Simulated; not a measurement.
# ZrS: the cost of one run

Computed with an electronic-structure code (DFT PBE, scalar-relativistic, plane waves, PAW, unless a step's input says otherwise).

The COD entry's cell or inner coordinates are ideal or old and differ from later refinements, so a difference from it is no clean test against experiment.

4 further runs of the same task are left out: 4 set aside as unsound or not needed.

**1. Starting point**

It takes space group Fm-3m (No. 225, cubic). Conventional cell: a = 5.232 Å, b = 5.232 Å, c = 5.232 Å, α = 90.00°, β = 90.00°, γ = 90.00°. Zr (site symmetry m-3m) has 6 S at 2.62 Å as nearest neighbours. S (site symmetry m-3m) has 6 Zr at 2.62 Å as nearest neighbours.

Structure file:

```xyz
2
Lattice="0.0000 2.6160 2.6160 2.6160 0.0000 2.6160 2.6160 2.6160 0.0000" Properties=species:S:1:pos:R:3 pbc="T T T"
Zr    0.0000    0.0000    0.0000
S     2.6160    2.6160    2.6160
```

This cell was relaxed beforehand with the same method: volume 17.90 Å³/atom, gap on the mesh none (metal).

**2. The reference run: elastic constants**

Input file input.yaml:

```yaml
crystal:
  lattice:
    - [0.0, 2.6159742203, 2.6159742203]
    - [2.6159742203, 0.0, 2.6159742203]
    - [2.6159742203, 2.6159742203, 0.0]
  atoms:
    - { symbol: Zr, position: [0.0, 0.0, 0.0] }
    - { symbol: S, position: [0.5, 0.5, 0.5] }
basis:
  ecutwfc: 420
kpoints:
  mp_grid: { grid: [14, 14, 14] }
hamiltonian:
  xc: pbe
scf:
  occupations: { method: fermi_dirac, width: 0.15 }
output:
  forces: true
  stress: true
  eigenvalues: true
elastic:
  mode: relaxed_ion
  stencil: two_point
```

Run with:

```sh
$ dft run input.yaml --threads 1 --pin off --max-ram 3072MiB --backend cpu --events-out ev --progress --plain --runs-dir out
```

**Question.** How long does this run take on 1 thread of AMD EPYC 9R45 (Zen 5), shared host, and how much memory does it need?

About 17 s, with a peak of 0.56 GiB.
